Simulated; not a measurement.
# WH (sextet): B3LYP, BHLYP over a scan of the distance W1–H2, def2-TZVP

How well do these functionals follow the top wave-function level for WH (sextet) over a scan of the distance W1–H2?

The runs use an electronic-structure code, Gaussian basis; def2-TZVP, all electrons in the functionals.

To be run: B3LYP, BHLYP, at 1.373 Å; 1.538 Å; 1.713 Å; 1.914 Å; 2.068 Å; 2.320 Å; 2.707 Å; 3.102 Å; 3.833 Å; 4.736 Å; 5.893 Å.

13 further runs of the same task are left out: 1 for a known fault of the program, 12 that didn't finish.

**1. What is computed**

The geometry derives from a PBE0/def2-TZVP stationary point (not a proven minimum). One bond is set to the value named and the two fragments are kept rigid. No spin-orbit coupling is included. Elements past krypton take def2 core potentials.

2 atoms, charge 0, spin multiplicity 6.

Atoms are counted from 1 here; the program's logs count them from 0.

Bond lengths: W1–H2 1.713 Å.

No dispersion term is added. B3LYP takes the VWN-RPA correlation.

The geometry shown and the zero of energy belong to the point 1.713 Å. The yardstick, UCCSD(T), and other wave-function levels (R restricted, U unrestricted, valence and pair active spaces) come from earlier runs.

**2. B3LYP, 1.373 Å**

in.yaml reads:

```yaml
crystal:
  periodic: [false, false, false]
  atoms:
    - {symbol: W, position_ang: [0.000000, 0.000000, 0.000000]}
    - {symbol: H, position_ang: [0.000000, 0.000000, 1.373000]}
basis:
  gaussian: {orbitals: def2-TZVP}
magnetization: {spin_polarized: true, initial_magnetization: 5}
hamiltonian: {xc: {name: B3LYP}}
```

Run with:

```bash
$ dft run in.yaml --threads 1 --pin off --events-out ev --progress --plain --max-ram 2816MiB --backend cpu
```

What it wrote:

```text
Functional definition: B3LYP
  name "B3LYP"
  cite "Stephens, Devlin, Chabalowski & Frisch, J. Phys. Chem. 98, 11623 (1994) doi:10.1021/j100096a001"
  cite "Becke, Phys. Rev. A 38, 3098 (1988) doi:10.1103/PhysRevA.38.3098"
  cite "Lee, Yang & Parr, Phys. Rev. B 37, 785 (1988) doi:10.1103/PhysRevB.37.785"
  cite "Vosko, Wilk & Nusair, Can. J. Phys. 58, 1200 (1980) doi:10.1139/p80-159"
  parameter a0 = 0.2
  parameter ax = 0.72
  parameter ac = 0.81
  exchange = (1 - a0 - ax)*slater_x + ax*b88_x + a0*exact_x
  correlation = (1 - ac)*vwn_rpa_c + ac*lyp_c
437 factors; their error is unknown
mean field evaluation 1: about -1835.0698 eV, gradient 2.0e1 eV
mean field evaluation 2: about -1834.3668 eV, gradient 2.4e1 eV
mean field evaluation 4: about -1837.1818 eV, gradient 9.9e-1 eV
mean field evaluation 8: about -1837.1931 eV, gradient 1.1e-2 eV
mean field -1837.19310406 eV, -67.5156012800 hartree, gradient 5.1e-5 eV, S^2 8.755201; 0 other end points of the search recorded, 0 dependent functions left out
reference -1837.19328095 eV, -67.5156077808 hartree; 10, 5 occupied and 36, 41 virtual orbitals, 437 factors
Total energy: -1837.19328095 eV, -67.5156077808 hartree
```

Wall time 1.4 s (1 thread of AMD EPYC 7R13, shared host).

From the report: ⟨S²⟩ of the determinant 8.755 (pure sextet: 8.75).

**3. B3LYP, 1.538 Å**

in.yaml, as its differences from that of step 2:

```diff
@@ -4,3 +4,3 @@
     - {symbol: W, position_ang: [0.000000, 0.000000, 0.000000]}
-    - {symbol: H, position_ang: [0.000000, 0.000000, 1.373000]}
+    - {symbol: H, position_ang: [0.000000, 0.000000, 1.538000]}
 basis:
```

Same command.

What it wrote:

```text
Functional definition: B3LYP
  name "B3LYP"
  cite "Stephens, Devlin, Chabalowski & Frisch, J. Phys. Chem. 98, 11623 (1994) doi:10.1021/j100096a001"
  cite "Becke, Phys. Rev. A 38, 3098 (1988) doi:10.1103/PhysRevA.38.3098"
  cite "Lee, Yang & Parr, Phys. Rev. B 37, 785 (1988) doi:10.1103/PhysRevB.37.785"
  cite "Vosko, Wilk & Nusair, Can. J. Phys. 58, 1200 (1980) doi:10.1139/p80-159"
  parameter a0 = 0.2
  parameter ax = 0.72
  parameter ac = 0.81
  exchange = (1 - a0 - ax)*slater_x + ax*b88_x + a0*exact_x
  correlation = (1 - ac)*vwn_rpa_c + ac*lyp_c
437 factors; their error is unknown
mean field evaluation 1: about -1836.5090 eV, gradient 1.8e1 eV
mean field evaluation 2: about -1836.0571 eV, gradient 2.1e1 eV
mean field evaluation 4: about -1838.2378 eV, gradient 8.3e-1 eV
mean field evaluation 8: about -1838.2481 eV, gradient 1.4e-2 eV
mean field -1838.24807599 eV, -67.5543707833 hartree, gradient 8.0e-5 eV, S^2 8.757447; 0 other end points of the search recorded, 0 dependent functions left out
reference -1838.24825343 eV, -67.5543773040 hartree; 10, 5 occupied and 36, 41 virtual orbitals, 437 factors
Total energy: -1838.24825343 eV, -67.5543773040 hartree
```

Run time: 0.79 s. Hardware: 1 thread of AMD EPYC 7R13, shared host.

From the report: ⟨S²⟩ of the determinant 8.757 (pure sextet: 8.75).

**4. B3LYP, 1.713 Å**

in.yaml, as its differences from that of step 3:

```diff
@@ -4,3 +4,3 @@
     - {symbol: W, position_ang: [0.000000, 0.000000, 0.000000]}
-    - {symbol: H, position_ang: [0.000000, 0.000000, 1.538000]}
+    - {symbol: H, position_ang: [0.000000, 0.000000, 1.712600]}
 basis:
```

The command is unchanged.

What it wrote:

```text
Functional definition: B3LYP
  name "B3LYP"
  cite "Stephens, Devlin, Chabalowski & Frisch, J. Phys. Chem. 98, 11623 (1994) doi:10.1021/j100096a001"
  cite "Becke, Phys. Rev. A 38, 3098 (1988) doi:10.1103/PhysRevA.38.3098"
  cite "Lee, Yang & Parr, Phys. Rev. B 37, 785 (1988) doi:10.1103/PhysRevB.37.785"
  cite "Vosko, Wilk & Nusair, Can. J. Phys. 58, 1200 (1980) doi:10.1139/p80-159"
  parameter a0 = 0.2
  parameter ax = 0.72
  parameter ac = 0.81
  exchange = (1 - a0 - ax)*slater_x + ax*b88_x + a0*exact_x
  correlation = (1 - ac)*vwn_rpa_c + ac*lyp_c
437 factors; their error is unknown
mean field evaluation 1: about -1837.1236 eV, gradient 1.6e1 eV
mean field evaluation 2: about -1836.8742 eV, gradient 1.8e1 eV
mean field evaluation 4: about -1838.5258 eV, gradient 6.3e-1 eV
mean field evaluation 8: about -1838.5351 eV, gradient 1.9e-2 eV
mean field -1838.53505518 eV, -67.5649170739 hartree, gradient 1.0e-5 eV, S^2 8.760697; 0 other end points of the search recorded, 0 dependent functions left out
reference -1838.53523414 eV, -67.5649236506 hartree; 10, 5 occupied and 36, 41 virtual orbitals, 437 factors
Total energy: -1838.53523414 eV, -67.5649236506 hartree
```

It took 1.5 s on 1 thread of AMD EPYC 7R13, shared host.

From the report: ⟨S²⟩ of the determinant 8.761 (pure sextet: 8.75).

**5. B3LYP, 1.914 Å**

in.yaml, as its differences from that of step 4:

```diff
@@ -4,3 +4,3 @@
     - {symbol: W, position_ang: [0.000000, 0.000000, 0.000000]}
-    - {symbol: H, position_ang: [0.000000, 0.000000, 1.712600]}
+    - {symbol: H, position_ang: [0.000000, 0.000000, 1.914000]}
 basis:
```

The command is unchanged.

What it wrote:

```text
Functional definition: B3LYP
  name "B3LYP"
  cite "Stephens, Devlin, Chabalowski & Frisch, J. Phys. Chem. 98, 11623 (1994) doi:10.1021/j100096a001"
  cite "Becke, Phys. Rev. A 38, 3098 (1988) doi:10.1103/PhysRevA.38.3098"
  cite "Lee, Yang & Parr, Phys. Rev. B 37, 785 (1988) doi:10.1103/PhysRevB.37.785"
  cite "Vosko, Wilk & Nusair, Can. J. Phys. 58, 1200 (1980) doi:10.1139/p80-159"
  parameter a0 = 0.2
  parameter ax = 0.72
  parameter ac = 0.81
  exchange = (1 - a0 - ax)*slater_x + ax*b88_x + a0*exact_x
  correlation = (1 - ac)*vwn_rpa_c + ac*lyp_c
437 factors; their error is unknown
mean field evaluation 1: about -1837.2222 eV, gradient 1.4e1 eV
mean field evaluation 2: about -1837.1293 eV, gradient 1.6e1 eV
mean field evaluation 4: about -1838.3313 eV, gradient 4.2e-1 eV
mean field evaluation 8: about -1838.3404 eV, gradient 4.1e-2 eV
mean field -1838.34042042 eV, -67.5577643785 hartree, gradient 2.4e-5 eV, S^2 8.766438; 0 other end points of the search recorded, 0 dependent functions left out
reference -1838.34059952 eV, -67.5577709603 hartree; 10, 5 occupied and 36, 41 virtual orbitals, 437 factors
Total energy: -1838.34059952 eV, -67.5577709603 hartree
```

Run time: 0.95 s. Hardware: 1 thread of AMD EPYC 7R13, shared host.

From the report: ⟨S²⟩ of the determinant 8.766 (pure sextet: 8.75).

From 1.713 Å: +18.8 kJ/mol.

**6. B3LYP, 2.068 Å**

in.yaml, as its differences from that of step 5:

```diff
@@ -4,3 +4,3 @@
     - {symbol: W, position_ang: [0.000000, 0.000000, 0.000000]}
-    - {symbol: H, position_ang: [0.000000, 0.000000, 1.914000]}
+    - {symbol: H, position_ang: [0.000000, 0.000000, 2.068000]}
 basis:
```

The command is unchanged.

What it wrote, cut to the lines that bear on the results:

```text
Functional definition: B3LYP
  name "B3LYP"
  cite "Stephens, Devlin, Chabalowski & Frisch, J. Phys. Chem. 98, 11623 (1994) doi:10.1021/j100096a001"
  cite "Becke, Phys. Rev. A 38, 3098 (1988) doi:10.1103/PhysRevA.38.3098"
  cite "Lee, Yang & Parr, Phys. Rev. B 37, 785 (1988) doi:10.1103/PhysRevB.37.785"
  cite "Vosko, Wilk & Nusair, Can. J. Phys. 58, 1200 (1980) doi:10.1139/p80-159"
[...]
437 factors; their error is unknown
[...]
mean field -1838.01601089 eV, -67.5458425481 hartree, gradient 2.5e-5 eV, S^2 8.773757; 2 other end points of the search recorded, 0 dependent functions left out
reference -1838.01618998 eV, -67.5458491295 hartree; 10, 5 occupied and 36, 41 virtual orbitals, 437 factors
Total energy: -1838.01618998 eV, -67.5458491295 hartree
```

It took 1.2 s on 1 thread of AMD EPYC 7R13, shared host.

From the report: ⟨S²⟩ of the determinant 8.774 (pure sextet: 8.75).

From 1.713 Å: +50.1 kJ/mol.

**7. B3LYP, 2.320 Å**

in.yaml, as its differences from that of step 6:

```diff
@@ -4,3 +4,3 @@
     - {symbol: W, position_ang: [0.000000, 0.000000, 0.000000]}
-    - {symbol: H, position_ang: [0.000000, 0.000000, 2.068000]}
+    - {symbol: H, position_ang: [0.000000, 0.000000, 2.320000]}
 basis:
```

The command is unchanged.

What it wrote, cut to the lines that bear on the results:

```text
Functional definition: B3LYP
  name "B3LYP"
  cite "Stephens, Devlin, Chabalowski & Frisch, J. Phys. Chem. 98, 11623 (1994) doi:10.1021/j100096a001"
  cite "Becke, Phys. Rev. A 38, 3098 (1988) doi:10.1103/PhysRevA.38.3098"
  cite "Lee, Yang & Parr, Phys. Rev. B 37, 785 (1988) doi:10.1103/PhysRevB.37.785"
  cite "Vosko, Wilk & Nusair, Can. J. Phys. 58, 1200 (1980) doi:10.1139/p80-159"
[...]
437 factors; their error is unknown
[...]
mean field -1837.38189938 eV, -67.5225393799 hartree, gradient 2.3e-5 eV, S^2 8.802624; 4 other end points of the search recorded, 0 dependent functions left out
reference -1837.38207957 eV, -67.5225460020 hartree; 10, 5 occupied and 36, 41 virtual orbitals, 437 factors
Total energy: -1837.38207957 eV, -67.5225460020 hartree
```

Run time: 1.1 s. Hardware: 1 thread of AMD EPYC 7R13, shared host.

From the report: ⟨S²⟩ of the determinant 8.803 (pure sextet: 8.75).

From 1.713 Å: +111.3 kJ/mol.

**8. B3LYP, 2.707 Å**

in.yaml, as its differences from that of step 7:

```diff
@@ -4,3 +4,3 @@
     - {symbol: W, position_ang: [0.000000, 0.000000, 0.000000]}
-    - {symbol: H, position_ang: [0.000000, 0.000000, 2.320000]}
+    - {symbol: H, position_ang: [0.000000, 0.000000, 2.707000]}
 basis:
```

Same command.

What it wrote, cut to the lines that bear on the results:

```text
Functional definition: B3LYP
  name "B3LYP"
  cite "Stephens, Devlin, Chabalowski & Frisch, J. Phys. Chem. 98, 11623 (1994) doi:10.1021/j100096a001"
  cite "Becke, Phys. Rev. A 38, 3098 (1988) doi:10.1103/PhysRevA.38.3098"
  cite "Lee, Yang & Parr, Phys. Rev. B 37, 785 (1988) doi:10.1103/PhysRevB.37.785"
  cite "Vosko, Wilk & Nusair, Can. J. Phys. 58, 1200 (1980) doi:10.1139/p80-159"
[...]
437 factors; their error is unknown
[...]
mean field -1836.50500062 eV, -67.4903139449 hartree, gradient 2.6e-5 eV, S^2 9.049930; 4 other end points of the search recorded, 0 dependent functions left out
reference -1836.50518461 eV, -67.4903207067 hartree; 10, 5 occupied and 36, 41 virtual orbitals, 437 factors
Total energy: -1836.50518461 eV, -67.4903207067 hartree
```

Run time: 1.5 s. Hardware: 1 thread of AMD EPYC 7R13, shared host.

From the report: ⟨S²⟩ of the determinant 9.050 (pure sextet: 8.75).

From 1.713 Å: +195.9 kJ/mol.

**9. B3LYP, 3.102 Å**

in.yaml, as its differences from that of step 8:

```diff
@@ -4,3 +4,3 @@
     - {symbol: W, position_ang: [0.000000, 0.000000, 0.000000]}
-    - {symbol: H, position_ang: [0.000000, 0.000000, 2.707000]}
+    - {symbol: H, position_ang: [0.000000, 0.000000, 3.102000]}
 basis:
```

Launched as before.

What it wrote, cut to the lines that bear on the results:

```text
Functional definition: B3LYP
  name "B3LYP"
  cite "Stephens, Devlin, Chabalowski & Frisch, J. Phys. Chem. 98, 11623 (1994) doi:10.1021/j100096a001"
  cite "Becke, Phys. Rev. A 38, 3098 (1988) doi:10.1103/PhysRevA.38.3098"
  cite "Lee, Yang & Parr, Phys. Rev. B 37, 785 (1988) doi:10.1103/PhysRevB.37.785"
  cite "Vosko, Wilk & Nusair, Can. J. Phys. 58, 1200 (1980) doi:10.1139/p80-159"
[...]
437 factors; their error is unknown
[...]
mean field -1835.75605806 eV, -67.4627908135 hartree, gradient 6.6e-6 eV, S^2 8.922626; 2 other end points of the search recorded, 0 dependent functions left out
reference -1835.75624185 eV, -67.4627975678 hartree; 10, 5 occupied and 36, 41 virtual orbitals, 437 factors
Total energy: -1835.75624185 eV, -67.4627975678 hartree
```

Wall time 3 s (1 thread of AMD EPYC 7R13, shared host).

From the report: ⟨S²⟩ of the determinant 8.923 (pure sextet: 8.75).

From 1.713 Å: +268.1 kJ/mol.

**10. B3LYP, 3.833 Å**

in.yaml, as its differences from that of step 9:

```diff
@@ -4,3 +4,3 @@
     - {symbol: W, position_ang: [0.000000, 0.000000, 0.000000]}
-    - {symbol: H, position_ang: [0.000000, 0.000000, 3.102000]}
+    - {symbol: H, position_ang: [0.000000, 0.000000, 3.833000]}
 basis:
```

Launched as before.

What it wrote, cut to the lines that bear on the results:

```text
Functional definition: B3LYP
  name "B3LYP"
  cite "Stephens, Devlin, Chabalowski & Frisch, J. Phys. Chem. 98, 11623 (1994) doi:10.1021/j100096a001"
  cite "Becke, Phys. Rev. A 38, 3098 (1988) doi:10.1103/PhysRevA.38.3098"
  cite "Lee, Yang & Parr, Phys. Rev. B 37, 785 (1988) doi:10.1103/PhysRevB.37.785"
  cite "Vosko, Wilk & Nusair, Can. J. Phys. 58, 1200 (1980) doi:10.1139/p80-159"
[...]
437 factors; their error is unknown
[...]
mean field -1835.41672938 eV, -67.4503207145 hartree, gradient 4.9e-6 eV, S^2 8.955239; 2 other end points of the search recorded, 0 dependent functions left out
reference -1835.41691723 eV, -67.4503276181 hartree; 10, 5 occupied and 36, 41 virtual orbitals, 437 factors
Total energy: -1835.41691723 eV, -67.4503276181 hartree
```

It took 2.8 s on 1 thread of AMD EPYC 7R13, shared host.

From the report: ⟨S²⟩ of the determinant 8.955 (pure sextet: 8.75).

From 1.713 Å: +300.9 kJ/mol.

**11. B3LYP, 4.736 Å**

in.yaml, as its differences from that of step 10:

```diff
@@ -4,3 +4,3 @@
     - {symbol: W, position_ang: [0.000000, 0.000000, 0.000000]}
-    - {symbol: H, position_ang: [0.000000, 0.000000, 3.833000]}
+    - {symbol: H, position_ang: [0.000000, 0.000000, 4.736000]}
 basis:
```

The command is unchanged.

What it wrote, cut to the lines that bear on the results:

```text
Functional definition: B3LYP
  name "B3LYP"
  cite "Stephens, Devlin, Chabalowski & Frisch, J. Phys. Chem. 98, 11623 (1994) doi:10.1021/j100096a001"
  cite "Becke, Phys. Rev. A 38, 3098 (1988) doi:10.1103/PhysRevA.38.3098"
  cite "Lee, Yang & Parr, Phys. Rev. B 37, 785 (1988) doi:10.1103/PhysRevB.37.785"
  cite "Vosko, Wilk & Nusair, Can. J. Phys. 58, 1200 (1980) doi:10.1139/p80-159"
[...]
437 factors; their error is unknown
[...]
mean field -1835.35578420 eV, -67.4480810205 hartree, gradient 3.1e-6 eV, S^2 8.933686; 5 other end points of the search recorded, 0 dependent functions left out
reference -1835.35597666 eV, -67.4480880933 hartree; 10, 5 occupied and 36, 41 virtual orbitals, 437 factors
Total energy: -1835.35597666 eV, -67.4480880933 hartree
```

Run time: 10 s. Hardware: 1 thread of AMD EPYC 7R13, shared host.

From the report: ⟨S²⟩ of the determinant 8.934 (pure sextet: 8.75).

From 1.713 Å: +306.8 kJ/mol.

**12. B3LYP, 5.893 Å**

in.yaml, as its differences from that of step 11:

```diff
@@ -4,3 +4,3 @@
     - {symbol: W, position_ang: [0.000000, 0.000000, 0.000000]}
-    - {symbol: H, position_ang: [0.000000, 0.000000, 4.736000]}
+    - {symbol: H, position_ang: [0.000000, 0.000000, 5.893000]}
 basis:
```

Launched as before.

What it wrote, cut to the lines that bear on the results:

```text
Functional definition: B3LYP
  name "B3LYP"
  cite "Stephens, Devlin, Chabalowski & Frisch, J. Phys. Chem. 98, 11623 (1994) doi:10.1021/j100096a001"
  cite "Becke, Phys. Rev. A 38, 3098 (1988) doi:10.1103/PhysRevA.38.3098"
  cite "Lee, Yang & Parr, Phys. Rev. B 37, 785 (1988) doi:10.1103/PhysRevB.37.785"
  cite "Vosko, Wilk & Nusair, Can. J. Phys. 58, 1200 (1980) doi:10.1139/p80-159"
[...]
437 factors; their error is unknown
[...]
mean field -1835.34913213 eV, -67.4478365616 hartree, gradient 2.2e-6 eV, S^2 8.928833; 4 other end points of the search recorded, 0 dependent functions left out
reference -1835.34935002 eV, -67.4478445689 hartree; 10, 5 occupied and 36, 41 virtual orbitals, 437 factors
Total energy: -1835.34935002 eV, -67.4478445689 hartree
```

Wall time 14 s (1 thread of AMD EPYC 7R13, shared host).

From the report: ⟨S²⟩ of the determinant 8.929 (pure sextet: 8.75).

From 1.713 Å: +307.4 kJ/mol.

**13. BHLYP, 1.373 Å**

in.yaml reads:

```yaml
crystal:
  periodic: [false, false, false]
  atoms:
    - {symbol: W, position_ang: [0.000000, 0.000000, 0.000000]}
    - {symbol: H, position_ang: [0.000000, 0.000000, 1.373000]}
basis:
  gaussian: {orbitals: def2-TZVP}
magnetization: {spin_polarized: true, initial_magnetization: 5}
hamiltonian: {xc: {name: BHLYP}}
```

Launched as before.

What it wrote:

```text
Functional definition: BHLYP
  name "BHLYP"
  cite "Becke, J. Chem. Phys. 98, 1372 (1993) doi:10.1063/1.464304"
  cite "Becke, Phys. Rev. A 38, 3098 (1988) doi:10.1103/PhysRevA.38.3098"
  cite "Lee, Yang & Parr, Phys. Rev. B 37, 785 (1988) doi:10.1103/PhysRevB.37.785"
  parameter a = 0.5
  exchange = (1 - a)*b88_x + a*exact_x
  correlation = lyp_c
507 factors; their error is unknown
mean field evaluation 1: about -1831.8426 eV, gradient 1.6e1 eV
mean field evaluation 2: about -1832.4292 eV, gradient 1.3e1 eV
mean field evaluation 4: about -1833.0961 eV, gradient 4.4e-1 eV
mean field evaluation 8: about -1833.1209 eV, gradient 1.0e-2 eV
mean field -1833.12091151 eV, -67.3659509642 hartree, gradient 3.6e-5 eV, S^2 8.757015; 0 other end points of the search recorded, 0 dependent functions left out
reference -1833.12102999 eV, -67.3659553182 hartree; 10, 5 occupied and 36, 41 virtual orbitals, 507 factors
Total energy: -1833.12102999 eV, -67.3659553182 hartree
```

Run time: 1.5 s. Hardware: 1 thread of AMD EPYC 7R13, shared host.

From the report: ⟨S²⟩ of the determinant 8.757 (pure sextet: 8.75).

**14. BHLYP, 1.538 Å**

in.yaml, as its differences from that of step 13:

```diff
@@ -4,3 +4,3 @@
     - {symbol: W, position_ang: [0.000000, 0.000000, 0.000000]}
-    - {symbol: H, position_ang: [0.000000, 0.000000, 1.373000]}
+    - {symbol: H, position_ang: [0.000000, 0.000000, 1.538000]}
 basis:
```

Launched as before.

What it wrote:

```text
Functional definition: BHLYP
  name "BHLYP"
  cite "Becke, J. Chem. Phys. 98, 1372 (1993) doi:10.1063/1.464304"
  cite "Becke, Phys. Rev. A 38, 3098 (1988) doi:10.1103/PhysRevA.38.3098"
  cite "Lee, Yang & Parr, Phys. Rev. B 37, 785 (1988) doi:10.1103/PhysRevB.37.785"
  parameter a = 0.5
  exchange = (1 - a)*b88_x + a*exact_x
  correlation = lyp_c
507 factors; their error is unknown
mean field evaluation 1: about -1833.1632 eV, gradient 1.4e1 eV
mean field evaluation 2: about -1833.6642 eV, gradient 1.1e1 eV
mean field evaluation 4: about -1834.1633 eV, gradient 4.1e-1 eV
mean field evaluation 8: about -1834.1885 eV, gradient 9.7e-3 eV
mean field -1834.18854512 eV, -67.4051857754 hartree, gradient 5.8e-5 eV, S^2 8.759337; 0 other end points of the search recorded, 0 dependent functions left out
reference -1834.18866423 eV, -67.4051901526 hartree; 10, 5 occupied and 36, 41 virtual orbitals, 507 factors
Total energy: -1834.18866423 eV, -67.4051901526 hartree
```

Wall time 1.8 s (1 thread of AMD EPYC 7R13, shared host).

From the report: ⟨S²⟩ of the determinant 8.759 (pure sextet: 8.75).

**15. BHLYP, 1.713 Å**

in.yaml, as its differences from that of step 14:

```diff
@@ -4,3 +4,3 @@
     - {symbol: W, position_ang: [0.000000, 0.000000, 0.000000]}
-    - {symbol: H, position_ang: [0.000000, 0.000000, 1.538000]}
+    - {symbol: H, position_ang: [0.000000, 0.000000, 1.712600]}
 basis:
```

Same command.

What it wrote:

```text
Functional definition: BHLYP
  name "BHLYP"
  cite "Becke, J. Chem. Phys. 98, 1372 (1993) doi:10.1063/1.464304"
  cite "Becke, Phys. Rev. A 38, 3098 (1988) doi:10.1103/PhysRevA.38.3098"
  cite "Lee, Yang & Parr, Phys. Rev. B 37, 785 (1988) doi:10.1103/PhysRevB.37.785"
  parameter a = 0.5
  exchange = (1 - a)*b88_x + a*exact_x
  correlation = lyp_c
507 factors; their error is unknown
mean field evaluation 1: about -1833.6586 eV, gradient 1.2e1 eV
mean field evaluation 2: about -1834.0882 eV, gradient 9.1e0 eV
mean field evaluation 4: about -1834.4558 eV, gradient 3.9e-1 eV
mean field evaluation 8: about -1834.4813 eV, gradient 1.8e-2 eV
mean field evaluation 16: about -1834.4813 eV, gradient 2.3e-5 eV
mean field -1834.48130256 eV, -67.4159444131 hartree, gradient 1.8e-5 eV, S^2 8.762277; 0 other end points of the search recorded, 0 dependent functions left out
reference -1834.48142287 eV, -67.4159488342 hartree; 10, 5 occupied and 36, 41 virtual orbitals, 507 factors
Total energy: -1834.48142287 eV, -67.4159488342 hartree
```

Run time: 1.6 s. Hardware: 1 thread of AMD EPYC 7R13, shared host.

From the report: ⟨S²⟩ of the determinant 8.762 (pure sextet: 8.75).

**16. BHLYP, 1.914 Å**

in.yaml, as its differences from that of step 15:

```diff
@@ -4,3 +4,3 @@
     - {symbol: W, position_ang: [0.000000, 0.000000, 0.000000]}
-    - {symbol: H, position_ang: [0.000000, 0.000000, 1.712600]}
+    - {symbol: H, position_ang: [0.000000, 0.000000, 1.914000]}
 basis:
```

The command is unchanged.

What it wrote:

```text
Functional definition: BHLYP
  name "BHLYP"
  cite "Becke, J. Chem. Phys. 98, 1372 (1993) doi:10.1063/1.464304"
  cite "Becke, Phys. Rev. A 38, 3098 (1988) doi:10.1103/PhysRevA.38.3098"
  cite "Lee, Yang & Parr, Phys. Rev. B 37, 785 (1988) doi:10.1103/PhysRevB.37.785"
  parameter a = 0.5
  exchange = (1 - a)*b88_x + a*exact_x
  correlation = lyp_c
507 factors; their error is unknown
mean field evaluation 1: about -1833.6231 eV, gradient 1.1e1 eV
mean field evaluation 2: about -1833.9899 eV, gradient 7.5e0 eV
mean field evaluation 4: about -1834.2539 eV, gradient 3.9e-1 eV
mean field evaluation 8: about -1834.2808 eV, gradient 4.2e-2 eV
mean field evaluation 16: about -1834.2809 eV, gradient 2.9e-5 eV
mean field -1834.28092022 eV, -67.4085804979 hartree, gradient 2.9e-5 eV, S^2 8.767012; 1 other end points of the search recorded, 0 dependent functions left out
reference -1834.28104086 eV, -67.4085849311 hartree; 10, 5 occupied and 36, 41 virtual orbitals, 507 factors
Total energy: -1834.28104086 eV, -67.4085849311 hartree
```

Wall time 1.4 s (1 thread of AMD EPYC 7R13, shared host).

From the report: ⟨S²⟩ of the determinant 8.767 (pure sextet: 8.75).

From 1.713 Å: +19.3 kJ/mol.

[end of part 1 of 2]
